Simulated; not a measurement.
**FH3Se3Sn: single points with varied inputs**

Aim: run FH3Se3Sn under a spread of inputs, and see what each costs and gives.

Program: an electronic-structure code, Gaussian basis. Level of theory: the settings change from run to run. These are calculated values, not measurements.

1 further run of the same task is left out (for a known fault of the program). Runs told in other sessions of the task aren't counted.

## Step 1: The molecule

The structure was relaxed beforehand with PBE0-D4 in a triple-zeta def2 set. Sn takes a core potential in def2 sets; no spin-orbit term is included.

SMILES `[F][Sn]([SeH])([SeH])[SeH]`, 8 atoms, charge 0, spin multiplicity 1.

Atoms are counted from 1 here; the program's logs count them from 0.

Bond lengths: F1–Sn2 1.923 Å, Sn2–Se3 2.509 Å, Sn2–Se4 2.515 Å, Sn2–Se5 2.506 Å, Se3–H6 1.470 Å, Se4–H7 1.471 Å, Se5–H8 1.470 Å. Angles: F1–Sn2–Se3 108.9°, F1–Sn2–Se4 101.5°, F1–Sn2–Se5 107.1°, Se3–Sn2–Se4 114.4°, Se3–Sn2–Se5 108.4°, Se4–Sn2–Se5 115.9°, Sn2–Se3–H6 89.8°, Sn2–Se4–H7 88.5°, Sn2–Se5–H8 90.3°.

## Step 2: PBE-QIDH/def2-mTZVPP

Options: a point charge of 1.00 e beside it.

The input, in.yaml:

```yaml
crystal:
  periodic: [false, false, false]
  atoms:
    - {symbol: F, position_ang: [-1.346751, 0.010040, 1.409489]}
    - {symbol: Sn, position_ang: [0.066845, -0.254913, 0.132639]}
    - {symbol: Se, position_ang: [2.269014, -0.194578, 1.333974]}
    - {symbol: Se, position_ang: [-0.311407, 1.668338, -1.442744]}
    - {symbol: Se, position_ang: [-0.239778, -2.543662, -0.841992]}
    - {symbol: H, position_ang: [2.457706, 1.199761, 0.909966]}
    - {symbol: H, position_ang: [-1.157699, 2.293429, -0.415161]}
    - {symbol: H, position_ang: [-1.645730, -2.235416, -1.141971]}
basis:
  gaussian: {orbitals: def2-mTZVPP, point_charges: [{charge: 1.00, position_ang: [7.269, -0.344, -0.019]}]}
hamiltonian: {xc: {name: PBE-QIDH}}
output: {forces: true}
```

Command:

```console
$ dft run in.yaml --threads 4 --pin off --events-out ev --progress --plain --max-ram 11315MiB
```

The program printed, shortened:

```text
Functional definition: PBE-QIDH
  name "PBE-QIDH"
  cite "Brémond, Sancho-García, Pérez-Jiménez & Adamo, J. Chem. Phys. 141, 031101 (2014) doi:10.1063/1.4890314"
  cite "Perdew, Burke & Ernzerhof, Phys. Rev. Lett. 77, 3865 (1996) doi:10.1103/PhysRevLett.77.3865"
[...]
1770 factors; integrals over basis functions are off by at most 8.5e-4 eV
[...]
mean field -204579.44323843 eV, -7518.1558700852 hartree, gradient 8.7e-6 eV, S^2 0.000000; 0 other end points of the search recorded, 0 dependent functions left out
32 core orbitals not correlated: weight in the atoms' cores, before any rotation towards them, 1.000 or more for the frozen orbitals, at most 0.000 for the correlated occupied ones
reference -204579.44325178 eV, -7518.1558705757 hartree; 36, 36 occupied and 115, 115 virtual orbitals, 1770 factors
second order -31.87643056 eV of doubles, -0.00000000 eV of singles
[...]
Total energy: -204590.06872863 eV, -7518.5463496479 hartree
Atom 0 at    -1.346751     0.010040     1.409489 Å, force     0.126395     0.013999     0.009403 eV/Å
Atom 1 at     0.066845    -0.254913     0.132639 Å, force    -0.398333    -0.111289    -0.290586 eV/Å
Atom 2 at     2.269014    -0.194578     1.333974 Å, force     0.175960     0.321094    -0.107129 eV/Å
Atom 3 at    -0.311407     1.668338    -1.442744 Å, force    -0.064611    -0.028655     0.357964 eV/Å
Atom 4 at    -0.239778    -2.543662    -0.841992 Å, force    -0.188772     0.234136     0.031916 eV/Å
Atom 5 at     2.457706     1.199761     0.909966 Å, force    -0.063501    -0.244683     0.130921 eV/Å
Atom 6 at    -1.157699     2.293429    -0.415161 Å, force     0.168076    -0.107735    -0.203918 eV/Å
Atom 7 at    -1.645730    -2.235416    -1.141971 Å, force     0.288592    -0.056143     0.059100 eV/Å
Dipole moment:    -0.223743     0.156513    -0.357940 e Å
```

It took 21 s on 4 threads of Arm Neoverse V2, shared host; peak memory 0.76 GiB.

Largest force 0.505 eV/Å, dipole 2.16 D.

## Step 3: revPBE0/def2-TZVPD

Set apart from the defaults: D3(BJ) with three-body dispersion, high accuracy, the search for lower states set to off.

Changes to in.yaml since step 2:

```diff
@@ -12,4 +12,6 @@
 basis:
-  gaussian: {orbitals: def2-mTZVPP, point_charges: [{charge: 1.00, position_ang: [7.269, -0.344, -0.019]}]}
-hamiltonian: {xc: {name: PBE-QIDH}}
+  gaussian: {orbitals: def2-TZVPD}
+hamiltonian: {xc: {name: revPBE0}, dispersion: d3bjatm}
+accuracy: high
+scf: {lower_state_search: off}
 output: {forces: true}
```

Launched as before.

The program printed, shortened:

```text
Functional definition: revPBE0
  name "revPBE0"
  cite "Zhang & Yang, Phys. Rev. Lett. 80, 890 (1998) doi:10.1103/PhysRevLett.80.890"
  cite "Adamo & Barone, J. Chem. Phys. 110, 6158 (1999) doi:10.1063/1.478522"
  cite "Perdew, Burke & Ernzerhof, Phys. Rev. Lett. 77, 3865 (1996) doi:10.1103/PhysRevLett.77.3865"
[...]
4666 factors; integrals over basis functions are off by at most 3.1e-8 eV
[...]
mean field -204637.71735475 eV, -7520.2974043602 hartree, gradient 9.3e-8 eV, S^2 0.000000; 0 other end points of the search recorded, 0 dependent functions left out
[...]
reference -204637.71736207 eV, -7520.2974046293 hartree; 68, 68 occupied and 226, 226 virtual orbitals, 4666 factors
Total energy: -204638.28482407 eV, -7520.3182584732 hartree
Atom 0 at    -1.346751     0.010040     1.409489 Å, force    -0.115141     0.014577     0.109351 eV/Å
Atom 1 at     0.066845    -0.254913     0.132639 Å, force     0.064978    -0.001325    -0.069259 eV/Å
Atom 2 at     2.269014    -0.194578     1.333974 Å, force     0.052964    -0.008341     0.027249 eV/Å
Atom 3 at    -0.311407     1.668338    -1.442744 Å, force     0.003247     0.034649    -0.045672 eV/Å
Atom 4 at    -0.239778    -2.543662    -0.841992 Å, force     0.008995    -0.061151    -0.021942 eV/Å
Atom 5 at     2.457706     1.199761     0.909966 Å, force     0.000786     0.010061    -0.002726 eV/Å
Atom 6 at    -1.157699     2.293429    -0.415161 Å, force    -0.003715     0.006228     0.006219 eV/Å
Atom 7 at    -1.645730    -2.235416    -1.141971 Å, force    -0.012115     0.005302    -0.003220 eV/Å
Dipole moment:     0.163124     0.102648    -0.266280 e Å
Checks for a lower state left out: stability, starts, cluster_reference, orbital_swaps, neighbouring_geometries, increment
```

Wall time 37 s (4 threads of Arm Neoverse V2, shared host); peak memory 2.5 GiB.

Largest force 0.159 eV/Å, dipole 1.58 D.

## Step 4: RPBE/def2-TZVPD

Set apart from the defaults: finite nuclei.

Changes to in.yaml since step 3:

```diff
@@ -12,6 +12,4 @@
 basis:
-  gaussian: {orbitals: def2-TZVPD}
-hamiltonian: {xc: {name: revPBE0}, dispersion: d3bjatm}
-accuracy: high
-scf: {lower_state_search: off}
+  gaussian: {orbitals: def2-TZVPD, nuclear_model: gaussian}
+hamiltonian: {xc: {name: RPBE}}
 output: {forces: true}
```

The command is unchanged.

The program printed, shortened:

```text
Functional definition: RPBE
  name "RPBE"
  cite "Hammer, Hansen & Nørskov, Phys. Rev. B 59, 7413 (1999) doi:10.1103/PhysRevB.59.7413"
  cite "Perdew, Burke & Ernzerhof, Phys. Rev. Lett. 77, 3865 (1996) doi:10.1103/PhysRevLett.77.3865"
[...]
2023 factors; their error is unknown
[...]
mean field -204640.38575861 eV, -7520.3954663933 hartree, gradient 4.1e-5 eV, S^2 0.000000; 0 other end points of the search recorded, 0 dependent functions left out
[...]
reference -204640.38583328 eV, -7520.3954691376 hartree; 68, 68 occupied and 226, 226 virtual orbitals, 2023 factors
Total energy: -204640.38583328 eV, -7520.3954691376 hartree
Atom 0 at    -1.346751     0.010040     1.409489 Å, force    -0.696269     0.116912     0.645575 eV/Å
Atom 1 at     0.066845    -0.254913     0.132639 Å, force     0.349602    -0.037773    -0.343711 eV/Å
Atom 2 at     2.269014    -0.194578     1.333974 Å, force     0.458726    -0.280944     0.362966 eV/Å
Atom 3 at    -0.311407     1.668338    -1.442744 Å, force     0.077558     0.306546    -0.565245 eV/Å
Atom 4 at    -0.239778    -2.543662    -0.841992 Å, force     0.226463    -0.586973    -0.153741 eV/Å
Atom 5 at     2.457706     1.199761     0.909966 Å, force     0.052305     0.284234    -0.078113 eV/Å
Atom 6 at    -1.157699     2.293429    -0.415161 Å, force    -0.173689     0.144683     0.197077 eV/Å
Atom 7 at    -1.645730    -2.235416    -1.141971 Å, force    -0.294696     0.053315    -0.064808 eV/Å
Dipole moment:     0.162859     0.087581    -0.253798 e Å
```

It took 7 s on 4 threads of Arm Neoverse V2, shared host; peak memory 0.65 GiB.

Largest force 0.957 eV/Å, dipole 1.51 D.

## Step 5: BLYP/def2-TZVPP

Set apart from the defaults: unrestricted orbitals, the search for lower states set to off.

Changes to in.yaml since step 4:

```diff
@@ -12,4 +12,6 @@
 basis:
-  gaussian: {orbitals: def2-TZVPD, nuclear_model: gaussian}
-hamiltonian: {xc: {name: RPBE}}
+  gaussian: {orbitals: def2-TZVPP}
+magnetization: {spin_polarized: true, initial_magnetization: 0}
+hamiltonian: {xc: {name: BLYP}}
+scf: {lower_state_search: off}
 output: {forces: true}
```

Same command.

The program printed, shortened:

```text
Functional definition: BLYP
  name "BLYP"
  cite "Becke, Phys. Rev. A 38, 3098 (1988) doi:10.1103/PhysRevA.38.3098"
  cite "Lee, Yang & Parr, Phys. Rev. B 37, 785 (1988) doi:10.1103/PhysRevB.37.785"
[...]
1882 factors; their error is unknown
[...]
mean field -204652.33320749 eV, -7520.8345270417 hartree, gradient 7.3e-6 eV, S^2 0.000000; 0 other end points of the search recorded, 0 dependent functions left out
[...]
reference -204652.33359993 eV, -7520.8345414634 hartree; 68, 68 occupied and 199, 199 virtual orbitals, 1882 factors
Total energy: -204652.33359993 eV, -7520.8345414634 hartree
Atom 0 at    -1.346751     0.010040     1.409489 Å, force    -0.741701     0.130827     0.684501 eV/Å
Atom 1 at     0.066845    -0.254913     0.132639 Å, force     0.335515    -0.050925    -0.323554 eV/Å
Atom 2 at     2.269014    -0.194578     1.333974 Å, force     0.581831    -0.256692     0.430946 eV/Å
Atom 3 at    -0.311407     1.668338    -1.442744 Å, force     0.034149     0.421786    -0.627702 eV/Å
Atom 4 at    -0.239778    -2.543662    -0.841992 Å, force     0.182320    -0.707515    -0.206608 eV/Å
Atom 5 at     2.457706     1.199761     0.909966 Å, force     0.066209     0.273783    -0.064444 eV/Å
Atom 6 at    -1.157699     2.293429    -0.415161 Å, force    -0.171417     0.156029     0.177043 eV/Å
Atom 7 at    -1.645730    -2.235416    -1.141971 Å, force    -0.286907     0.032706    -0.070182 eV/Å
Dipole moment:     0.170058     0.088233    -0.261401 e Å
Checks for a lower state left out: stability, starts, cluster_reference, orbital_swaps, neighbouring_geometries, increment
```

Wall time 5.5 s (4 threads of Arm Neoverse V2, shared host).

Largest force 1.018 eV/Å, dipole 1.56 D, ⟨S²⟩ 0.000.

## Step 6: B3LYP/def2-mTZVPP

This run has atoms shaken by 0.08 Å, D4 dispersion, the search for lower states set to light.

The input, in.yaml:

```yaml
crystal:
  periodic: [false, false, false]
  atoms:
    - {symbol: F, position_ang: [-1.379370, -0.115976, 1.383590]}
    - {symbol: Sn, position_ang: [0.012503, -0.270694, -0.087153]}
    - {symbol: Se, position_ang: [2.344946, -0.277649, 1.345777]}
    - {symbol: Se, position_ang: [-0.393307, 1.627243, -1.381699]}
    - {symbol: Se, position_ang: [-0.288450, -2.616857, -0.829294]}
    - {symbol: H, position_ang: [2.394854, 1.242983, 0.831906]}
    - {symbol: H, position_ang: [-1.114362, 2.306460, -0.307971]}
    - {symbol: H, position_ang: [-1.625207, -2.085235, -1.091220]}
basis:
  gaussian: {orbitals: def2-mTZVPP}
hamiltonian: {xc: {name: B3LYP}, dispersion: d4}
scf: {lower_state_search: light}
output: {forces: true}
```

Same command.

The program printed, shortened:

```text
Functional definition: B3LYP
  name "B3LYP"
  cite "Stephens, Devlin, Chabalowski & Frisch, J. Phys. Chem. 98, 11623 (1994) doi:10.1021/j100096a001"
  cite "Becke, Phys. Rev. A 38, 3098 (1988) doi:10.1103/PhysRevA.38.3098"
  cite "Lee, Yang & Parr, Phys. Rev. B 37, 785 (1988) doi:10.1103/PhysRevB.37.785"
  cite "Vosko, Wilk & Nusair, Can. J. Phys. 58, 1200 (1980) doi:10.1139/p80-159"
[...]
1768 factors; integrals over basis functions are off by at most 1.3e-3 eV
[...]
mean field -204654.69383762 eV, -7520.9212785987 hartree, gradient 2.3e-5 eV, S^2 0.000000; 0 other end points of the search recorded, 0 dependent functions left out
[...]
reference -204654.69412531 eV, -7520.9212891710 hartree; 68, 68 occupied and 115, 115 virtual orbitals, 1768 factors
Total energy: -204655.20236266 eV, -7520.9399665492 hartree
Atom 0 at    -1.379370    -0.115976     1.383590 Å, force     0.671217     0.033819    -0.937452 eV/Å
Atom 1 at     0.012503    -0.270694    -0.087153 Å, force     1.196074    -2.067537     4.115093 eV/Å
Atom 2 at     2.344946    -0.277649     1.345777 Å, force    -1.085840     2.142112    -1.530119 eV/Å
Atom 3 at    -0.393307     1.627243    -1.381699 Å, force    -0.419946     2.421888    -2.142773 eV/Å
Atom 4 at    -0.288450    -2.616857    -0.829294 Å, force    -0.001915    -0.263919    -0.344008 eV/Å
Atom 5 at     2.394854     1.242983     0.831906 Å, force     0.182470    -1.886872     0.783333 eV/Å
Atom 6 at    -1.114362     2.306460    -0.307971 Å, force    -0.094884    -0.020027     0.255248 eV/Å
Atom 7 at    -1.625207    -2.085235    -1.091220 Å, force    -0.447177    -0.359463    -0.199323 eV/Å
Dipole moment:     0.010789     0.236237    -0.605748 e Å
```

Run time: 6.5 s. Hardware: 4 threads of Arm Neoverse V2, shared host; peak memory 0.67 GiB.

Largest force 4.758 eV/Å, dipole 3.12 D.

## Step 7: PBE/x2c-TZVPPall

Options: a grid of angular degree 23, D3(BJ) dispersion, high accuracy.

The input, in.yaml:

```yaml
crystal:
  periodic: [false, false, false]
  atoms:
    - {symbol: F, position_ang: [-1.346751, 0.010040, 1.409489]}
    - {symbol: Sn, position_ang: [0.066845, -0.254913, 0.132639]}
    - {symbol: Se, position_ang: [2.269014, -0.194578, 1.333974]}
    - {symbol: Se, position_ang: [-0.311407, 1.668338, -1.442744]}
    - {symbol: Se, position_ang: [-0.239778, -2.543662, -0.841992]}
    - {symbol: H, position_ang: [2.457706, 1.199761, 0.909966]}
    - {symbol: H, position_ang: [-1.157699, 2.293429, -0.415161]}
    - {symbol: H, position_ang: [-1.645730, -2.235416, -1.141971]}
basis:
  gaussian: {orbitals: x2c-TZVPPall, final_grid: {core_spheres: 8, valence_spheres: 7, degree: 23}}
hamiltonian: {xc: {name: PBE}, dispersion: d3bj}
accuracy: high
```

Same command.

The program printed:

```text
Functional definition: PBE
  name "PBE"
  cite "Perdew, Burke & Ernzerhof, Phys. Rev. Lett. 77, 3865 (1996) doi:10.1103/PhysRevLett.77.3865"
  parent pbe
  parameter kappa = 0.804
  parameter beta = 0.06672455060314922
  exchange = pbe_x(kappa = kappa, mu = beta*pi^2/3)
  correlation = pbe_c(beta = beta)
4528 factors; integrals over basis functions are off by at most 9.8e-8 eV
mean field evaluation 1: about -369165.6637 eV, gradient 4.8e1 eV
mean field evaluation 2: about -369129.3526 eV, gradient 1.6e2 eV
mean field evaluation 4: about -369168.9033 eV, gradient 1.4e1 eV
mean field evaluation 8: about -369169.3114 eV, gradient 4.3e-1 eV
mean field evaluation 16: about -369169.3117 eV, gradient 1.4e-4 eV
mean field -369169.31173413 eV, -13566.7219742822 hartree, gradient 1.6e-8 eV, S^2 0.000000; 0 other end points of the search recorded, 0 dependent functions left out
reference -369169.31173743 eV, -13566.7219744036 hartree; 82, 82 occupied and 195, 195 virtual orbitals, 4528 factors
Total energy: -369169.59052335 eV, -13566.7322195972 hartree
Relativity: scalar
```

Wall time 15 s (4 threads of Arm Neoverse V2, shared host); peak memory 1.8 GiB.

## Step 8: B97M-V/def2-SVPD

Options: multiplicity 3, restricted open-shell orbitals, atoms shaken by 0.03 Å.

The input, in.yaml:

```yaml
crystal:
  periodic: [false, false, false]
  atoms:
    - {symbol: F, position_ang: [-1.309554, -0.018911, 1.461359]}
    - {symbol: Sn, position_ang: [0.110361, -0.242738, 0.107159]}
    - {symbol: Se, position_ang: [2.258164, -0.166601, 1.321629]}
    - {symbol: Se, position_ang: [-0.291310, 1.677948, -1.447273]}
    - {symbol: Se, position_ang: [-0.223696, -2.525755, -0.848533]}
    - {symbol: H, position_ang: [2.438510, 1.222473, 0.886582]}
    - {symbol: H, position_ang: [-1.179260, 2.267747, -0.389037]}
    - {symbol: H, position_ang: [-1.629766, -2.223079, -1.175940]}
basis:
  gaussian: {orbitals: def2-SVPD}
magnetization: {spin_polarized: false, initial_magnetization: 2}
hamiltonian: {xc: {name: B97M-V}}
```

The command is unchanged.

The program printed, shortened:

```text
Functional definition: B97M-V
  name "B97M-V"
  cite "Mardirossian & Head-Gordon, J. Chem. Phys. 142, 074111 (2015) doi:10.1063/1.4907719"
  cite "Becke, J. Chem. Phys. 107, 8554 (1997) doi:10.1063/1.475007"
  cite "Vydrov & Van Voorhis, J. Chem. Phys. 133, 244103 (2010) doi:10.1063/1.3521275"
  # Of w^i u^j: cxij and so on, Table III.
[...]
  gx(w, u) = cx00 + cx01*u + cx02*u^2 + (cx10 + cx11*u)*w
  gss(w, u) = css00 + css02*u^2 + css10*w + (css32*w^3 + css42*w^4)*u^2
  gos(w, u) = cos00 + cos01*u + cos03*u^3 + cos10*w + cos32*w^3*u^2
[...]
      + integral(e_c_pw_mod_opposite_spin*gos(b97_w_opposite, b97_u_opposite)) + vv10(b, c)
2083 factors; their error is unknown
[...]
mean field -204583.74149616 eV, -7518.3138281432 hartree, gradient 2.1e-5 eV, S^2 2.000000; 10 other end points of the search recorded, 0 dependent functions left out
reference -204583.74160136 eV, -7518.3138320094 hartree; 69, 67 occupied and 133, 135 virtual orbitals, 2083 factors
Total energy: -204583.74160136 eV, -7518.3138320094 hartree
```

Run time: 3.5 min. Hardware: 4 threads of Arm Neoverse V2, shared host; peak memory 1.3 GiB.

## Step 9: SVWN5/def2-TZVPP

Set apart from the defaults: unrestricted orbitals, atoms shaken by 0.03 Å.

The input, in.yaml:

```yaml
crystal:
  periodic: [false, false, false]
  atoms:
    - {symbol: F, position_ang: [-1.369848, 0.037337, 1.430196]}
    - {symbol: Sn, position_ang: [0.050687, -0.246136, 0.142165]}
    - {symbol: Se, position_ang: [2.257866, -0.124824, 1.364962]}
    - {symbol: Se, position_ang: [-0.259339, 1.698061, -1.418132]}
    - {symbol: Se, position_ang: [-0.304458, -2.544411, -0.808451]}
    - {symbol: H, position_ang: [2.490768, 1.215275, 0.889959]}
    - {symbol: H, position_ang: [-1.114787, 2.263931, -0.436251]}
    - {symbol: H, position_ang: [-1.597431, -2.220681, -1.157843]}
basis:
  gaussian: {orbitals: def2-TZVPP}
magnetization: {spin_polarized: true, initial_magnetization: 0}
hamiltonian: {xc: {name: SVWN5}}
```

Same command.

The program printed:

```text
Functional definition: SVWN5
  name "SVWN5"
  cite "Dirac, Proc. Camb. Phil. Soc. 26, 376 (1930) doi:10.1017/S0305004100016108"
  cite "Slater, Phys. Rev. 81, 385 (1951) doi:10.1103/PhysRev.81.385"
  cite "Vosko, Wilk & Nusair, Can. J. Phys. 58, 1200 (1980) doi:10.1139/p80-159"
  exchange = slater_x
  correlation = vwn5_c
1882 factors; their error is unknown
mean field evaluation 1: about -204342.7178 eV, gradient 3.5e1 eV
mean field evaluation 2: about -204309.4935 eV, gradient 1.1e2 eV
mean field evaluation 4: about -204346.2656 eV, gradient 9.0e0 eV
mean field evaluation 8: about -204346.5946 eV, gradient 9.6e-2 eV
mean field evaluation 16: about -204346.5094 eV, gradient 2.8e-4 eV
mean field -204346.50938546 eV, -7509.5957088768 hartree, gradient 2.2e-5 eV, S^2 0.000000; 0 other end points of the search recorded, 0 dependent functions left out
reference -204346.50942864 eV, -7509.5957104636 hartree; 68, 68 occupied and 199, 199 virtual orbitals, 1882 factors
Total energy: -204346.50942864 eV, -7509.5957104636 hartree
```

It took 4 s on 4 threads of Arm Neoverse V2, shared host.

⟨S²⟩ 0.000.

## Step 10: All runs side by side

```
               level  charge  multiplicity               geometry  functions  energy (eV)     time
PBE-QIDH/def2-mTZVPP       0             1  relaxed, point charge        183  -204590.069     21 s
  revPBE0/def2-TZVPD       0             1                relaxed        294  -204638.285     37 s
     RPBE/def2-TZVPD       0             1                relaxed        294  -204640.386      7 s
     BLYP/def2-TZVPP       0             1                relaxed        267  -204652.334    5.5 s
   B3LYP/def2-mTZVPP       0             1                 shaken        183  -204655.202    6.5 s
    PBE/x2c-TZVPPall       0             1                relaxed        277  -369169.591     15 s
    B97M-V/def2-SVPD       0             3                 shaken        202  -204583.742  3.5 min
    SVWN5/def2-TZVPP       0             1                 shaken        267  -204346.509      4 s
```

## Step 11: What came out

| quantity | value |
| --- | --- |
| runs | 8 |
| quickest | SVWN5/def2-TZVPP, 4 s |
| slowest | B97M-V/def2-SVPD, 3.5 min |
| spread of total energies, same state and geometry | 164531.3 eV |
| dipole, same state and geometry | 1.51 to 1.58 D |

In words: Run time spans a factor of 52, from SVWN5/def2-TZVPP to B97M-V/def2-SVPD. The jobs differ in tasks and options as well as level. Total energies at one charge and spin differ by 164531 eV between levels, so only differences within one level mean anything. Some of these runs are scalar-relativistic and others not, which shifts the totals of all-electron atoms past neon by several eV an atom and more; core potentials, where a basis has them, take the core out of the total altogether. At the PBE0-D4/def2-TZVP geometry and in the same state, the sound runs without point charges leave forces up to 1.02 eV/Å (BLYP/def2-TZVPP), against 4.8 eV/Å where the atoms were moved. At that geometry and state the dipole changes by 5 % between the lowest and highest value.
